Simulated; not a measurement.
# Cu3Te2: one candidate structure, part 2 of 3

Aim: relax Cu3Te2 from this start, structure listed in a database for this formula (P4mm, No. 99), and see where it ends.

DFT r2SCAN, scalar-relativistic, plane waves, PAW. Earlier steps stand in the parts before.

**3. The relaxation**

Input file input.yaml:

```yaml
crystal:
  lattice:
    - [4.04873138, 0.0, 0.0]
    - [0.0, 4.04873138, 0.0]
    - [0.0, 0.0, 5.96329066]
  atoms:
    - { symbol: Cu, position: [0.5, 0.0, 0.99346128] }
    - { symbol: Cu, position: [0.0, 0.5, 0.99346128] }
    - { symbol: Cu, position: [0.0, 0.0, 0.27213846] }
    - { symbol: Te, position: [0.0, 0.0, 0.72112866] }
    - { symbol: Te, position: [0.5, 0.5, 0.28981032] }
basis:
  ecutwfc: 500
kpoints:
  mp_grid: { grid: [10, 10, 6] }
hamiltonian:
  xc: r2scan
scf:
  occupations: { method: gaussian, width: 0.1 }
output:
  forces: true
  stress: true
  eigenvalues: true
relax:
  adjacent_minimum: "off"
  f_tol: 0.01
  max_steps: 80
  cell: { stress_tol: 0.05 }
```

The run is started by

```
dft run input.yaml --threads 4 --pin off --max-ram 10240MiB --backend cpu --events-out ev --progress --plain --runs-dir out
```

The program printed:

```text
Warning: RAYON_NUM_THREADS=4 ignored (pool sized by the plan → 4); use --threads N
Engine: dft, x86_64-unknown-linux-gnu
Pseudopotentials: kind: paw
Pseudopotential: Cu, paw, valence charge 19, recommended cutoff 500 eV (meta_gga), Cu.paw
Pseudopotential: Te, paw, valence charge 16, recommended cutoff 500 eV (meta_gga), Te.paw
Functional definition: r2SCAN
  parameter k0 = 0.174
  parameter k1 = 0.065
  parameter a1 = 4.9479
  exchange = r2scan_x(k0 = k0, k1 = k1, a1 = a1)
  correlation = r2scan_c
Crystal: 5 atoms, lattice volume = 97.752 Å³
Basis set: ecut = 500 eV, 2493 PW (Γ), exchange–correlation on 120×120×180 points (64 copies of the dense FFT grid, shifted against one another)
Bands: 54, of which v1, the nominal top of the filled ones, is band 45 counted from 1 (44 counted from 0)
Symmetry: 8 space group operations
Space group: P4mm (ITA 99), of the structure as read, at distance tolerance 4.6e-5 Å
k-points: 84 of 600 (time reversal used)
Non-local potential: Cu, projectors of the file, l = 0: 3, l = 1: 2, l = 2: 3, l = 3: 1
Non-local potential: Te, projectors of the file, l = 0: 2, l = 1: 2, l = 2: 2, l = 3: 2
PAW form: soft (Blöchl's): semilocal exchange-correlation on the pseudo side does not see the compensation charge
PAW frozen core: Cu, regenerated for the run's functional (the file was generated under x = pbe(κ = 0.804, μ = 0.2195149727645171), c = pbe(β = 0.06672455060314922))
PAW frozen core: Te, regenerated for the run's functional (the file was generated under x = pbe(κ = 0.804, μ = 0.2195149727645171), c = pbe(β = 0.06672455060314922))
PAW one-centre angular grid: Cu, 590 points (default); XC on 160 Gauss nodes
PAW one-centre angular grid: Te, 590 points (default); XC on 160 Gauss nodes
Initial density: superposition of atomic densities (neutral atoms: chi_scale 0, normalization atom), corrected by the library's trained network
Initial wavefunctions: pseudopotential atomic-orbital guess
Functional: x = r2scan, c = r2scan; τ floored in thin density (d = 2e-4 eV/Å³)
SCF iter   1: F=—  HF=-33883.654408 eV  |F-HF|=—  |Δ(HF+E_count)|=         —  Δρ=2.97e-2  dr2=5.15e-1  dr2_τ=4.03e-3  ethr=1.77e-3  ⟨swp⟩=7.5  Hψ=18494  notcnv=0  defer=42
preconditioner: auto → LDOS  [metal: Δε(μ)=0.024 eV  Ē_g=9.654 eV  σ=0.100 eV  W_gap=0.14  n_scr=36 (ndim 8)  ℏωp=25.2 eV  f_vac=0.065  D(μ)=2.31/eV (n_scr^D=14)  β→1.0]
SCF iter   2: F=—  HF=-33883.733437 eV  |F-HF|=—  |Δ(HF+E_count)|=   7.90e-2  Δρ=2.81e-2  dr2=4.33e-1  dr2_τ=3.40e-3  ethr=5.78e-4  ⟨swp⟩=2.1  Hψ=9580  notcnv=0  defer=237
SCF iter   3: F=—  HF=-33883.587934 eV  |F-HF|=—  |Δ(HF+E_count)|=   1.46e-1  Δρ=2.76e-3  dr2=1.94e-2  dr2_τ=6.77e-4  ethr=4.86e-4  ⟨swp⟩=2.0  Hψ=6539  notcnv=0  defer=237
SCF iter   4: F=—  HF=-33883.586155 eV  |F-HF|=—  |Δ(HF+E_count)|=   1.78e-3  Δρ=2.07e-3  dr2=4.88e-3  dr2_τ=5.49e-5  ethr=2.18e-5  ⟨swp⟩=2.2  Hψ=6911  notcnv=0  defer=236
SCF iter   5: F=—  HF=-33883.585756 eV  |F-HF|=—  |Δ(HF+E_count)|=   3.98e-4  Δρ=1.44e-3  dr2=1.25e-3  dr2_τ=1.62e-5  ethr=5.48e-6  ⟨swp⟩=2.0  Hψ=7275  notcnv=0  defer=236
SCF iter   6: F=—  HF=-33883.585485 eV  |F-HF|=—  |Δ(HF+E_count)|=   2.72e-4  Δρ=2.29e-4  dr2=4.08e-5  dr2_τ=8.48e-7  ethr=1.40e-6  ⟨swp⟩=2.0  Hψ=7267  notcnv=0  defer=236
SCF iter   7: F=—  HF=-33883.585467 eV  |F-HF|=—  |Δ(HF+E_count)|=   1.76e-5  Δρ=8.15e-5  dr2=5.12e-6  dr2_τ=9.69e-8  ethr=4.58e-8  ⟨swp⟩=2.0  Hψ=6693  notcnv=0  defer=236
SCF iter   8: F=—  HF=-33883.585468 eV  |F-HF|=—  |Δ(HF+E_count)|=   7.74e-7  Δρ=3.11e-5  dr2=7.48e-7  dr2_τ=9.27e-9  ethr=5.75e-9  ⟨swp⟩=2.1  Hψ=6135  notcnv=0  defer=236
SCF iter   9: F=-33883.585468 eV  HF=-33883.585468 eV  |F-HF|=9.38e-8  |Δ(HF+E_count)|=   4.30e-8  Δρ=1.12e-5  dr2=9.88e-8  dr2_τ=1.39e-9  ethr=1.12e-10  ⟨swp⟩=8.7  Hψ=22090  notcnv=0
SCF 1 converged in 9 iterations: F = -33883.585468 eV  dr2 = 9.88e-8
relax step   1: F+E_penalty+E_count = -33883.58546789 eV  Δ(F+E_penalty+E_count) = +0.000e0 eV  max|allowed force component| = 2.412e-2 eV/Å  Δτ_max = 0.0000 Å  P = +0.173 GPa  Ω = 97.752 Å³  (9 SCF iters, dr2 threshold 1.00e-7 eV, accepted)
Crystal: 5 atoms, lattice volume = 98.166 Å³
Basis set: ecut = 500 eV, 2525 PW (Γ), exchange–correlation on 120×120×180 points (64 copies of the dense FFT grid, shifted against one another)
Initial density: handed on by an earlier stage of this run
Initial wavefunctions: those handed on with the density
iter 1 solved again at ethr=6.68e-7 eV; its pass at ethr=3.10e-3 eV (dr2=5.95e-4 eV) is discarded
SCF iter   1: F=—  HF=-33883.583812 eV  |F-HF|=—  |Δ(HF+E_count)|=         —  Δρ=8.18e-4  dr2=4.71e-4  dr2_τ=1.84e-3  ethr=6.68e-7  ⟨swp⟩=2.0  Hψ=19845  notcnv=0
preconditioner: auto → LDOS  [metal: Δε(μ)=0.027 eV  Ē_g=9.440 eV  σ=0.100 eV  W_gap=0.15  n_scr=36 (ndim 8)  ℏωp=25.1 eV  f_vac=0.070  D(μ)=2.46/eV (n_scr^D=16)  β→1.0]
SCF iter   2: F=—  HF=-33883.585944 eV  |F-HF|=—  |Δ(HF+E_count)|=   2.13e-3  Δρ=1.33e-3  dr2=1.08e-3  dr2_τ=5.79e-6  ethr=5.29e-7  ⟨swp⟩=2.0  Hψ=8290  notcnv=0  recentre
SCF iter   3: F=—  HF=-33883.585630 eV  |F-HF|=—  |Δ(HF+E_count)|=   3.15e-4  Δρ=1.96e-4  dr2=3.99e-5  dr2_τ=6.98e-7  ethr=5.29e-7  ⟨swp⟩=2.0  Hψ=8236  notcnv=0
SCF iter   4: F=—  HF=-33883.585616 eV  |F-HF|=—  |Δ(HF+E_count)|=   1.33e-5  Δρ=1.01e-4  dr2=1.25e-5  dr2_τ=1.08e-7  ethr=4.49e-8  ⟨swp⟩=2.5  Hψ=6238  notcnv=0
SCF iter   5: F=—  HF=-33883.585616 eV  |F-HF|=—  |Δ(HF+E_count)|=   5.75e-7  Δρ=1.63e-5  dr2=6.10e-7  dr2_τ=1.80e-8  ethr=1.40e-8  ⟨swp⟩=2.0  Hψ=5750  notcnv=0
SCF iter   6: F=—  HF=-33883.585616 eV  |F-HF|=—  |Δ(HF+E_count)|=   4.50e-8  Δρ=2.02e-5  dr2=2.96e-7  dr2_τ=4.09e-9  ethr=1.34e-10  ⟨swp⟩=6.3  Hψ=19877  notcnv=0
SCF iter   7: F=-33883.585616 eV  HF=-33883.585616 eV  |F-HF|=3.51e-8  |Δ(HF+E_count)|=   3.66e-8  Δρ=5.78e-6  dr2=4.77e-8  dr2_τ=6.41e-10  ethr=1.34e-10  ⟨swp⟩=3.0  Hψ=16021  notcnv=0
SCF 2 converged in 7 iterations: F = -33883.585616 eV  dr2 = 4.77e-8
relax step   2: F+E_penalty+E_count = -33883.58561565 eV  Δ(F+E_penalty+E_count) = -1.478e-4 eV  max|allowed force component| = 2.050e-2 eV/Å  Δτ_max = 0.0070 Å  P = -0.036 GPa  Ω = 98.166 Å³  energy of the carried Pulay correction = -1.509e-4 eV  (7 SCF iters, dr2 threshold 1.20e-7 eV, accepted)
Crystal: 5 atoms, lattice volume = 98.099 Å³
iter 1 solved again at ethr=2.17e-8 eV; its pass at ethr=3.10e-3 eV (dr2=1.93e-5 eV) is discarded
SCF iter   1: F=—  HF=-33883.585625 eV  |F-HF|=—  |Δ(HF+E_count)|=         —  Δρ=1.58e-4  dr2=1.77e-5  dr2_τ=7.41e-5  ethr=2.17e-8  ⟨swp⟩=2.5  Hψ=19333  notcnv=0
preconditioner: auto → LDOS  [metal: Δε(μ)=0.017 eV  Ē_g=9.440 eV  σ=0.100 eV  W_gap=0.10  n_scr=36 (ndim 8)  ℏωp=25.1 eV  f_vac=0.069  D(μ)=2.46/eV (n_scr^D=16)  β→1.0]
SCF iter   2: F=—  HF=-33883.585699 eV  |F-HF|=—  |Δ(HF+E_count)|=   7.38e-5  Δρ=2.22e-4  dr2=3.20e-5  dr2_τ=2.15e-7  ethr=1.99e-8  ⟨swp⟩=2.0  Hψ=8291  notcnv=0
SCF iter   3: F=—  HF=-33883.585690 eV  |F-HF|=—  |Δ(HF+E_count)|=   9.37e-6  Δρ=4.27e-5  dr2=1.78e-6  dr2_τ=2.46e-8  ethr=1.99e-8  ⟨swp⟩=2.0  Hψ=8110  notcnv=0
SCF iter   4: F=—  HF=-33883.585690 eV  |F-HF|=—  |Δ(HF+E_count)|=   1.31e-7  Δρ=2.40e-5  dr2=5.36e-7  dr2_τ=4.15e-9  ethr=2.00e-9  ⟨swp⟩=2.0  Hψ=5757  notcnv=0
SCF iter   5: F=—  HF=-33883.585690 eV  |F-HF|=—  |Δ(HF+E_count)|=   1.74e-8  Δρ=1.38e-5  dr2=1.07e-7  dr2_τ=1.12e-9  ethr=6.03e-10  ⟨swp⟩=2.0  Hψ=6170  notcnv=0
SCF iter   6: F=-33883.585690 eV  HF=-33883.585690 eV  |F-HF|=1.92e-8  |Δ(HF+E_count)|=   2.43e-8  Δρ=4.85e-6  dr2=1.81e-8  dr2_τ=1.71e-10  ethr=2.95e-11  ⟨swp⟩=3.7  Hψ=18925  notcnv=0
SCF 3 converged in 6 iterations: F = -33883.585690 eV  dr2 = 1.81e-8
relax step   3: F+E_penalty+E_count = -33883.58568957 eV  Δ(F+E_penalty+E_count) = -7.392e-5 eV  max|allowed force component| = 5.163e-3 eV/Å  Δτ_max = 0.0018 Å  P = -0.019 GPa  Ω = 98.099 Å³  energy of the carried Pulay correction = -1.264e-4 eV  (6 SCF iters, dr2 threshold 2.63e-8 eV, accepted)
Crystal: 5 atoms, lattice volume = 98.074 Å³
Basis set: ecut = 500 eV, 2517 PW (Γ), exchange–correlation on 120×120×180 points (64 copies of the dense FFT grid, shifted against one another)
iter 1 solved again at ethr=5.47e-9 eV; its pass at ethr=3.10e-3 eV (dr2=4.87e-6 eV) is discarded
SCF iter   1: F=—  HF=-33883.585682 eV  |F-HF|=—  |Δ(HF+E_count)|=         —  Δρ=8.22e-5  dr2=4.48e-6  dr2_τ=3.33e-5  ethr=5.47e-9  ⟨swp⟩=3.0  Hψ=21582  notcnv=0
preconditioner: auto → LDOS  [metal: Δε(μ)=0.019 eV  Ē_g=9.441 eV  σ=0.100 eV  W_gap=0.11  n_scr=36 (ndim 8)  ℏωp=25.2 eV  f_vac=0.069  D(μ)=2.45/eV (n_scr^D=16)  β→1.0]
SCF iter   2: F=—  HF=-33883.585715 eV  |F-HF|=—  |Δ(HF+E_count)|=   3.31e-5  Δρ=1.01e-4  dr2=7.43e-6  dr2_τ=5.38e-8  ethr=5.03e-9  ⟨swp⟩=2.0  Hψ=8290  notcnv=0
SCF iter   3: F=—  HF=-33883.585713 eV  |F-HF|=—  |Δ(HF+E_count)|=   2.13e-6  Δρ=2.72e-5  dr2=6.15e-7  dr2_τ=6.64e-9  ethr=5.03e-9  ⟨swp⟩=2.0  Hψ=8110  notcnv=0
SCF iter   4: F=—  HF=-33883.585712 eV  |F-HF|=—  |Δ(HF+E_count)|=   7.11e-8  Δρ=1.07e-5  dr2=1.11e-7  dr2_τ=1.40e-9  ethr=6.91e-10  ⟨swp⟩=2.0  Hψ=5922  notcnv=0
SCF iter   5: F=—  HF=-33883.585712 eV  |F-HF|=—  |Δ(HF+E_count)|=   1.85e-8  Δρ=7.27e-6  dr2=2.85e-8  dr2_τ=3.21e-10  ethr=1.24e-10  ⟨swp⟩=2.0  Hψ=7882  notcnv=0
SCF iter   6: F=-33883.585712 eV  HF=-33883.585712 eV  |F-HF|=5.62e-9  |Δ(HF+E_count)|=   7.65e-9  Δρ=2.68e-6  dr2=5.20e-9  dr2_τ=3.78e-11  ethr=7.23e-12  ⟨swp⟩=3.1  Hψ=18275  notcnv=0
SCF 4 converged in 6 iterations: F = -33883.585712 eV  dr2 = 5.20e-9
relax step   4: F+E_penalty+E_count = -33883.58571244 eV  Δ(F+E_penalty+E_count) = -2.287e-5 eV  max|allowed force component| = 2.647e-3 eV/Å  Δτ_max = 0.0007 Å  P = -0.006 GPa  Ω = 98.074 Å³  energy of the carried Pulay correction = -1.173e-4 eV  (6 SCF iters, dr2 threshold 6.43e-9 eV, accepted)
Initial wavefunctions: pseudopotential atomic-orbital guess (no wavefunctions were taken with the density)
iter 1 solved again at ethr=1.17e-7 eV; its pass at ethr=3.10e-3 eV (dr2=1.04e-4 eV) is discarded
SCF iter   1: F=—  HF=-33883.585783 eV  |F-HF|=—  |Δ(HF+E_count)|=         —  Δρ=7.54e-5  dr2=1.10e-7  dr2_τ=2.39e-8  ethr=1.17e-7  ⟨swp⟩=3.7  Hψ=29873  notcnv=0
preconditioner: auto → LDOS  [metal: Δε(μ)=0.020 eV  Ē_g=9.441 eV  σ=0.100 eV  W_gap=0.11  n_scr=36 (ndim 8)  ℏωp=25.2 eV  f_vac=0.069  D(μ)=2.45/eV (n_scr^D=16)  β→1.0]
SCF iter   2: F=—  HF=-33883.585836 eV  |F-HF|=—  |Δ(HF+E_count)|=   5.33e-5  Δρ=1.40e-5  dr2=1.50e-7  dr2_τ=6.85e-10  ethr=1.24e-10  ⟨swp⟩=2.9  Hψ=9299  notcnv=0
SCF iter   3: F=—  HF=-33883.585836 eV  |F-HF|=—  |Δ(HF+E_count)|=   2.27e-8  Δρ=6.45e-6  dr2=2.38e-8  dr2_τ=2.51e-10  ethr=1.24e-10  ⟨swp⟩=2.0  Hψ=8110  notcnv=0
SCF iter   4: F=—  HF=-33883.585836 eV  |F-HF|=—  |Δ(HF+E_count)|=   6.82e-9  Δρ=3.98e-6  dr2=9.86e-9  dr2_τ=1.06e-10  ethr=2.67e-11  ⟨swp⟩=2.0  Hψ=8110  notcnv=0
SCF iter   5: F=—  HF=-33883.585836 eV  |F-HF|=—  |Δ(HF+E_count)|=   2.12e-9  Δρ=2.58e-6  dr2=4.48e-9  dr2_τ=8.76e-11  ethr=1.11e-11  ⟨swp⟩=2.5  Hψ=6858  notcnv=0
SCF iter   6: F=—  HF=-33883.585836 eV  |F-HF|=—  |Δ(HF+E_count)|=  4.37e-11  Δρ=9.08e-7  dr2=6.05e-10  dr2_τ=6.24e-12  ethr=5.03e-12  ⟨swp⟩=2.0  Hψ=5453  notcnv=0
SCF iter   7: F=-33883.585836 eV  HF=-33883.585836 eV  |F-HF|=7.28e-12  |Δ(HF+E_count)|=  1.02e-10  Δρ=1.58e-7  dr2=1.66e-11  dr2_τ=3.45e-13  ethr=1.00e-12  ⟨swp⟩=4.2  Hψ=17007  notcnv=0
SCF 5 converged in 7 iterations: F = -33883.585836 eV  dr2 = 1.66e-11
relax step   5: F+E_penalty+E_count = -33883.58583641 eV  Δ(F+E_penalty+E_count) = -1.240e-4 eV  max|allowed force component| = 2.662e-3 eV/Å  Δτ_max = 0.0000 Å  P = -0.004 GPa  Ω = 98.074 Å³  stress off target by 1.54e-2 GPa  SCF on the basis re-selected at this cell (its energy is not comparable with the rows above)  (7 SCF iters)
basis re-selected at this cell: Δ(F+E_penalty+E_count) = -1.240e-4 eV, ΔP = +0.002 GPa vs the last step (what re-selecting the basis moved, of the pressure what is left beyond the Pulay correction that the steps carried, after the strain that the cell walked since its last selection, with what the two solves' SCF thresholds leave and, on support functions, any second-order correction that the steps lacked; it is no measure of the basis error at this ecutwfc). This SCF's stress stands 1.54e-2 GPa from its target on what of the cell is left free (relax.cell.stress_tol is 5.00e-2 GPa) and its largest allowed force component is 2.66e-3 eV/Å (relax.f_tol is 1.00e-2 eV/Å): within both
SCF converged after 7 iterations
Free energy (F): -33883.585836 eV
Harris-Foulkes:  -33883.585836 eV  (|F-HF|=7.28e-12)
Internal energy: -33883.573584 eV  (E = F + TS)
E sigma→0 (E₀):  -33883.579710 eV
Entropy (-TS):   -0.012252 eV (-2.450 meV/atom)
Fermi energy:    12.232275 eV
--- Per-component energies (eV) ---
  E_band       = -1849.947471
  E_kinetic    = 1260.944535
  E_local      = -18831.673878  (includes V_loc(G=0)·N_el)
  E_nonlocal   = 586.261658
  E_hartree    = 8989.281280
  E_xc         = -479.212060
  E_vxc        = -592.869010  (∫ρ·V_xc dr)
  E_paw        = -14426.125908  (= ΣΔE_a)
  E_vpaw       = -2290.865027  (= ΣTr[D̂ρ^β])
  E_aug_tail   = 0.000371  (compensation charges beyond the density's cutoff)
  E_vtau       = 39.691852  (kinetic-family band-sum trace: ∫τ·v_τ [+ j·A + Jᵃ·Aᵃ] dr)
  E_ewald      = -10982.715971
  E_core_change = -0.333613  (= ΣΔE_core)
  E_smearing   = -0.012252  (= −TS)
  E_closure    = 0.000000  (closes the sum)
  Σ components = -33883.585836   (vs F -33883.585836, Δ=0.00e0)
--- Forces (eV/Å), atoms counted from 1 ---
  atom   1  Cu     0.00000000     0.00000000     0.00168203
  atom   2  Cu    -0.00000000    -0.00000000     0.00168203
  atom   3  Cu     0.00000000    -0.00000000    -0.00166724
  atom   4  Te     0.00000000     0.00000000     0.00096625
  atom   5  Te    -0.00000000     0.00000000    -0.00266208
  max |Σ_I F_I| component: 1.00e-6 eV/Å
--- Stress (GPa, compression-positive) ---
        0.001682      -0.000000      -0.000000
       -0.000000       0.001682      -0.000000
       -0.000000      -0.000000      -0.015380
  P = ⅓ Tr σ = -0.0040 GPa (-0.040 kbar)
--- Band table (eV; the first three rows and the last of 84) ---
  k-point 0: bands = ["-104.3204", "-104.3188", "-104.0498", "-60.2068", "-60.2068", "-60.2022", "-60.1994", "-60.0648", "-60.0648", "-59.9010", "-59.9010", "-59.8978", "-25.9254", "-25.9213", "-25.8552", "-25.8552", "-25.8271", "-25.5949", "-25.5885", "-25.5885", "-25.5511", "-25.5372", "-1.3401", "0.4693", "5.6933", "7.9052", "7.9052", "8.0196", "8.3979", "8.6062", "8.6863", "8.6863", "8.8803", "9.4483", "9.4483", "9.5195", "9.5940", "9.7562", "9.8633", "9.9478", "9.9478", "10.0334", "11.1110", "12.8456", "12.8456", "13.5664", "15.2073", "15.7503", "17.3201", "17.3201", "17.6459", "20.3960", "20.6019", "20.9835"]
  k-point 1: bands = ["-104.3204", "-104.3188", "-104.0498", "-60.2068", "-60.2068", "-60.2022", "-60.1994", "-60.0648", "-60.0648", "-59.9010", "-59.9010", "-59.8978", "-25.9254", "-25.9213", "-25.8552", "-25.8552", "-25.8271", "-25.5949", "-25.5885", "-25.5885", "-25.5511", "-25.5372", "-1.2585", "0.3156", "5.8431", "7.8729", "7.8729", "7.9072", "8.3984", "8.6155", "8.7444", "8.7444", "9.0131", "9.3724", "9.3724", "9.5189", "9.5920", "9.7197", "9.8581", "10.0334", "10.0735", "10.0735", "11.0013", "12.6545", "12.6545", "13.7041", "15.2679", "16.1156", "17.2813", "17.5884", "17.5884", "19.0556", "21.0046", "21.0375"]
  k-point 2: bands = ["-104.3204", "-104.3188", "-104.0498", "-60.2068", "-60.2068", "-60.2022", "-60.1994", "-60.0648", "-60.0648", "-59.9010", "-59.9010", "-59.8978", "-25.9254", "-25.9213", "-25.8552", "-25.8552", "-25.8271", "-25.5948", "-25.5885", "-25.5885", "-25.5511", "-25.5372", "-1.0358", "-0.0417", "6.1799", "7.6427", "7.8170", "7.8170", "8.3993", "8.6345", "8.8747", "8.8747", "9.2311", "9.2311", "9.2632", "9.5177", "9.5876", "9.6648", "9.8477", "10.0334", "10.3265", "10.3265", "10.8229", "12.2640", "12.2640", "14.0858", "15.4361", "16.6869", "16.8440", "17.4196", "18.1862", "18.1862", "20.9184", "20.9184"]
  k-point 83: bands = ["-104.3196", "-104.3196", "-104.0498", "-60.2147", "-60.2011", "-60.2011", "-60.1983", "-60.0728", "-60.0576", "-59.9011", "-59.9011", "-59.8973", "-25.9233", "-25.9193", "-25.8561", "-25.8561", "-25.8248", "-25.5927", "-25.5894", "-25.5894", "-25.5453", "-25.5388", "0.4196", "0.7074", "6.2505", "6.2505", "7.0704", "7.4468", "7.4468", "8.3928", "8.5767", "8.8718", "8.8718", "9.0291", "9.3154", "9.3154", "9.4779", "9.5398", "9.6768", "9.6768", "9.7790", "9.8249", "9.9350", "10.4427", "10.4427", "15.4696", "16.4755", "17.1699", "17.4169", "17.4169", "18.6301", "18.6301", "19.2287", "23.9710"]
--- Relaxed structure (4 steps of the walk, 4 accepted, 1 SCFs on fresh bases) ---
  F+E_penalty+E_count = -33883.58583641 eV   max|allowed force component| = 2.662e-3 eV/Å   (the final SCF, on the basis selected at the relaxed cell)
  cell:  # Å, volume = 98.0739 Å³
    - [4.056993211683894, 7.61723453885224e-34, 7.038904720806411e-20]
    - [5.924515752440631e-34, 4.056993211683894, 2.0312625436939307e-33]
    - [1.0367453614128081e-19, 2.991803559666598e-33, 5.958609122620461]
  atoms:
    - { symbol: Cu, position: [0.5, 4.067126089385278e-34, 0.9938405709186449] }
    - { symbol: Cu, position: [1.0853948018855685e-19, 0.5, 0.9938405709186449] }
    - { symbol: Cu, position: [-5.2136835591527326e-20, -2.5924955774444187e-34, 0.27195626796966804] }
    - { symbol: Te, position: [7.187426297848775e-20, 1.2130025178868386e-34, 0.7213798244167142] }
    - { symbol: Te, position: [0.5, 0.5, 0.2889827657763287] }
```

Wall time 2.8 min (4 threads of Intel Xeon Platinum 8259CL at 2.50GHz (Skylake/Cascade Lake), shared host); peak memory 0.94 GiB.

Step by step:

```csv
step,E - E(step 1) (eV/cell),largest force component (eV/Å),pressure (GPa),volume (Å³)
1,0.0000,0.0241,0.17,97.75
2,-0.0001,0.0205,-0.04,98.17
3,-0.0002,0.0052,-0.02,98.10
4,-0.0002,0.0026,-0.01,98.07
5,-0.0004,0.0027,0.00,98.07
```

Step 1 is the start. Step 5 repeats the geometry before it on a plane-wave basis chosen anew for that cell, so its energy need not be comparable with the rows above.

|  | before | after | change |
| --- | --- | --- | --- |
| a (Å) | 4.049 | 4.057 | +0.2 % |
| b (Å) | 4.049 | 4.057 | +0.2 % |
| c (Å) | 5.963 | 5.959 | -0.1 % |
| volume (Å³/atom) | 19.55 | 19.61 | +0.3 % |
| shortest distance (Å) | 2.595 | 2.598 | +0.1 % |
| space group (0.01 Å) | P4mm | P4mm | same |

Forces and stress were held to the start's 8 operations: a distortion of lower symmetry was not tested.

(Continued in part 3 of 3.)
